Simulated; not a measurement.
**HBr2 (doublet): correlated methods under varied settings at distance Br1–H2 along a hydrogen transfer = 1.621 Å**

Aim: run HBr2 (doublet) at one geometry under a spread of methods and options, and see what each costs and gives.

The runs use an electronic-structure code, Gaussian basis; the settings change from run to run.

18 further runs of the same task are left out: 18 that didn't finish.

### 1 The geometry

The geometry derives from fragments relaxed apart (PBE0/def2-TZVP) and kept rigid, so it is no stationary point. A hydrogen atom is moved between rigid fragments. No spin-orbit coupling is included. The filled d shell of Br may be among the frozen orbitals whatever the setting's name suggests; the logs give the count.

3 atoms, charge 0, spin multiplicity 2.

Atoms are counted from 1 here; the program's logs count them from 0.

Bond lengths: Br1–H2 1.621 Å, H2–Br3 1.798 Å. Angles: Br1–H2–Br3 180.0°.

### 2 BCCD on UHF/cc-pVDZ

File in.yaml:

```yaml
crystal:
  periodic: [false, false, false]
  atoms:
    - {symbol: Br, position_ang: [0.000000, 0.000000, -1.680000]}
    - {symbol: H, position_ang: [0.000000, 0.000000, -0.059000]}
    - {symbol: Br, position_ang: [0.000000, 0.000000, 1.739000]}
basis:
  gaussian: {orbitals: cc-pVDZ}
magnetization: {spin_polarized: true, initial_magnetization: 1}
correlation: {method: bccd, electrons: valence}
scf: {lower_state_search: off}
output: {forces: true}
```

Run with:

```console
$ dft run in.yaml --threads 1 --pin off --events-out ev --progress --plain --max-ram 2393MiB
```

What it wrote (excerpt; [...] marks lines left out):

```text
Functional definition: HF
  name "HF"
  cite "Fock, Z. Phys. 61, 126 (1930) doi:10.1007/BF01340294"
  parent pbe
[...]
678 factors; integrals over basis functions are off by at most 1.4e-3 eV
[...]
mean field -140010.93891497 eV, -5145.3071023023 hartree, gradient 1.6e-6 eV, S^2 0.809962; 0 other end points of the search recorded, 0 dependent functions left out
18 core orbitals not correlated: weight in the atoms' cores, before any rotation towards them, 1.000 or more for the frozen orbitals, at most 0.000 for the correlated occupied ones
reference -140010.93891497 eV, -5145.3071023023 hartree; 18, 17 occupied and 23, 24 virtual orbitals, 678 factors
second order -6.93172208 eV of doubles, -0.00000000 eV of singles
cycle   1  -7.46558381 eV  change   -5.3e-1 eV  update   5.8e-2
[...]
cycle  14  -7.67534558 eV  change    2.3e-7 eV  update   1.1e-7
[...]
Total energy: -140018.61426055 eV, -5145.5891660498 hartree
Atom 0 at     0.000000     0.000000    -1.680000 Å, force    -0.000000    -0.000000     1.335961 eV/Å
Atom 1 at     0.000000     0.000000    -0.059000 Å, force    -0.000000     0.000000    -1.161054 eV/Å
Atom 2 at     0.000000     0.000000     1.739000 Å, force    -0.000000    -0.000000    -0.174907 eV/Å
Dipole moment:     0.000000     0.000000     0.087919 e Å
Checks for a lower state left out: starts, cluster_reference, orbital_swaps, neighbouring_geometries, increment
```

Wall time 17 s (1 thread of Arm Neoverse V1, shared host); peak memory 0.31 GiB.

From the report: ⟨S²⟩ of the determinant 0.810 (pure doublet: 0.75); correlation -7.6753 eV; largest double amplitude 0.09.

### 3 NEVPT2(1,3)/cc-pVDZ

File in.yaml:

```yaml
crystal:
  periodic: [false, false, false]
  atoms:
    - {symbol: Br, position_ang: [0.000000, 0.000000, -1.680000]}
    - {symbol: H, position_ang: [0.000000, 0.000000, -0.059000]}
    - {symbol: Br, position_ang: [0.000000, 0.000000, 1.739000]}
basis:
  gaussian: {orbitals: cc-pVDZ}
magnetization: {spin_polarized: false, initial_magnetization: 1}
correlation: {method: sc_nevpt2, electrons: outside_noble_gas, active_space: {window: {electrons: 1, orbitals: 3}}}
```

The command is unchanged.

What it wrote (excerpt; [...] marks lines left out):

```text
Functional definition: HF
  name "HF"
  cite "Fock, Z. Phys. 61, 126 (1930) doi:10.1007/BF01340294"
  parent pbe
[...]
678 factors; integrals over basis functions are off by at most 1.4e-3 eV
[...]
mean field -140010.67596668 eV, -5145.2974391306 hartree, gradient 1.2e-6 eV, S^2 0.750000; 9 other end points of the search recorded, 0 dependent functions left out
reference -140010.67596668 eV, -5145.2974391306 hartree; 36, 35 occupied and 23, 24 virtual orbitals, 678 factors
state -140010.67596668 eV, -5145.2974391306 hartree
state -140010.67596668 eV, -5145.2974391306 hartree; corrected -140017.17088551 eV, -5145.5361229954 hartree
state -140010.63717821 eV, -5145.2960136806 hartree
state -140010.63717821 eV, -5145.2960136806 hartree; corrected -140016.93695737 eV, -5145.5275262948 hartree
state -140010.67596668 eV, -5145.2974391306 hartree; corrected -140017.17088551 eV, -5145.5361229954 hartree
WARN: 2 active orbitals are nearly empty or full. The corrections depend on them more than the energy does, and are more stable in an active space without them
Total energy: -140017.17088551 eV, -5145.5361229954 hartree
```

Wall time 21 s (1 thread of Arm Neoverse V1, shared host).

From the report: 3 determinants; active occupations 1.00, 0.00, 0.00. The report marks this result as in doubt.

### 4 HF/cc-pVDZ

Edit in.yaml of step 3 so:

```diff
@@ -9,2 +9,4 @@
 magnetization: {spin_polarized: false, initial_magnetization: 1}
-correlation: {method: sc_nevpt2, electrons: outside_noble_gas, active_space: {window: {electrons: 1, orbitals: 3}}}
+hamiltonian: {xc: hf}
+scf: {lower_state_search: full}
+output: {forces: true, orbitals: {seedname: orbitals}}
```

Same command.

What it wrote (excerpt; [...] marks lines left out):

```text
Functional definition: HF
  name "HF"
  cite "Fock, Z. Phys. 61, 126 (1930) doi:10.1007/BF01340294"
  parent pbe
[...]
678 factors; integrals over basis functions are off by at most 1.4e-3 eV
[...]
mean field -140010.67596668 eV, -5145.2974391306 hartree, gradient 3.1e-6 eV, S^2 0.750000; 9 other end points of the search recorded, 0 dependent functions left out
[...]
reference -140010.67596668 eV, -5145.2974391306 hartree; 36, 35 occupied and 23, 24 virtual orbitals, 678 factors
Total energy: -140010.67596668 eV, -5145.2974391306 hartree
Atom 0 at     0.000000     0.000000    -1.680000 Å, force     0.000000    -0.000000     2.249507 eV/Å
Atom 1 at     0.000000     0.000000    -0.059000 Å, force    -0.000000     0.000000    -2.994224 eV/Å
Atom 2 at     0.000000     0.000000     1.739000 Å, force     0.000000    -0.000000     0.744717 eV/Å
Dipole moment:    -0.000000    -0.000000     0.196060 e Å
```

It took 6.5 s on 1 thread of Arm Neoverse V1, shared host.

### 5 BCCD on ROHF/cc-pVDZ

Edit in.yaml of step 4 so:

```diff
@@ -9,4 +9,4 @@
 magnetization: {spin_polarized: false, initial_magnetization: 1}
-hamiltonian: {xc: hf}
-scf: {lower_state_search: full}
-output: {forces: true, orbitals: {seedname: orbitals}}
+correlation: {method: bccd, electrons: outside_noble_gas}
+accuracy: high
+output: {forces: true}
```

Same command.

What it wrote (excerpt; [...] marks lines left out):

```text
Functional definition: HF
  name "HF"
  cite "Fock, Z. Phys. 61, 126 (1930) doi:10.1007/BF01340294"
  parent pbe
[...]
1073 factors; integrals over basis functions are off by at most 4.6e-9 eV
[...]
mean field -140010.67604616 eV, -5145.2974420515 hartree, gradient 9.5e-9 eV, S^2 0.750000; 11 other end points of the search recorded, 0 dependent functions left out
[...]
determinant -140010.67604616 eV, -5145.2974420515 hartree, with singles and doubles -140017.98306116 eV, -5145.5659699000 hartree
determinant -140010.63724247 eV, -5145.2960160424 hartree, with singles and doubles -140017.69715092 eV, -5145.5554628926 hartree
determinant -140009.87976516 eV, -5145.2681792644 hartree, with singles and doubles -140016.98037728 eV, -5145.5291219472 hartree
determinant -140010.67604616 eV, -5145.2974420515 hartree, with singles and doubles -140017.98309709 eV, -5145.5659712203 hartree
determinant -140010.63724247 eV, -5145.2960160424 hartree, with singles and doubles -140017.70099704 eV, -5145.5556042349 hartree
28 core orbitals not correlated: weight in the atoms' cores, before any rotation towards them, 1.000 or more for the frozen orbitals, at most 0.000 for the correlated occupied ones
reference -140010.67604616 eV, -5145.2974420515 hartree; 8, 7 occupied and 23, 24 virtual orbitals, 1073 factors
second order -6.42888732 eV of doubles, -0.10308572 eV of singles
cycle   1  -7.31294896 eV  change   -5.9e-3 eV  update   8.6e-3
[...]
cycle  19  -7.30813881 eV  change   -1.8e-9 eV  update   1.3e-9
[...]
Total energy: -140017.98418497 eV, -5145.5660111992 hartree
Atom 0 at     0.000000     0.000000    -1.680000 Å, force    -0.000000     0.000000     1.287299 eV/Å
Atom 1 at     0.000000     0.000000    -0.059000 Å, force     0.000000    -0.000000    -1.147450 eV/Å
Atom 2 at     0.000000     0.000000     1.739000 Å, force    -0.000000    -0.000000    -0.139849 eV/Å
Dipole moment:     0.000000    -0.000000     0.086975 e Å
```

Wall time 25 s (1 thread of Arm Neoverse V1, shared host).

From the report: correlation -7.3081 eV; largest double amplitude 0.09.

### 6 The runs in one table

Where basis and cores are those of an earlier UCCSDT(Q)/cc-pVDZ run (-140018.1441 eV), and the state is the same kind, the miss against it is given. † marks a result that the program doubts.

| level | correlated | functions | energy (eV) | from UCCSDT(Q) (meV) | time |
| --- | --- | --- | --- | --- | --- |
| BCCD on UHF/cc-pVDZ | valence | 59 | -140018.6143 |  | 17 s |
| NEVPT2(1,3)/cc-pVDZ † | outside noble gas | 59 | -140017.1709 | 973.2 | 21 s |
| HF/cc-pVDZ |  | 59 | -140010.6760 | 7468.2 | 6.5 s |
| BCCD on ROHF/cc-pVDZ | outside noble gas | 59 | -140017.9842 | 159.9 | 25 s |

### 7 What came out

| quantity | value |
| --- | --- |
| runs | 4 |
| quickest | HF/cc-pVDZ, 6.5 s |
| slowest | BCCD on ROHF/cc-pVDZ, 25 s |

Total energies in different bases, with other cores or another treatment of relativity can't be set against each other. BCCD on ROHF/cc-pVDZ took 4 times as long as HF/cc-pVDZ; the jobs differ in more than the method. Among the correlated runs with a miss given, it spans +160 to +973 meV. Hartree-Fock, CASSCF and CASCI lack dynamic correlation by design.
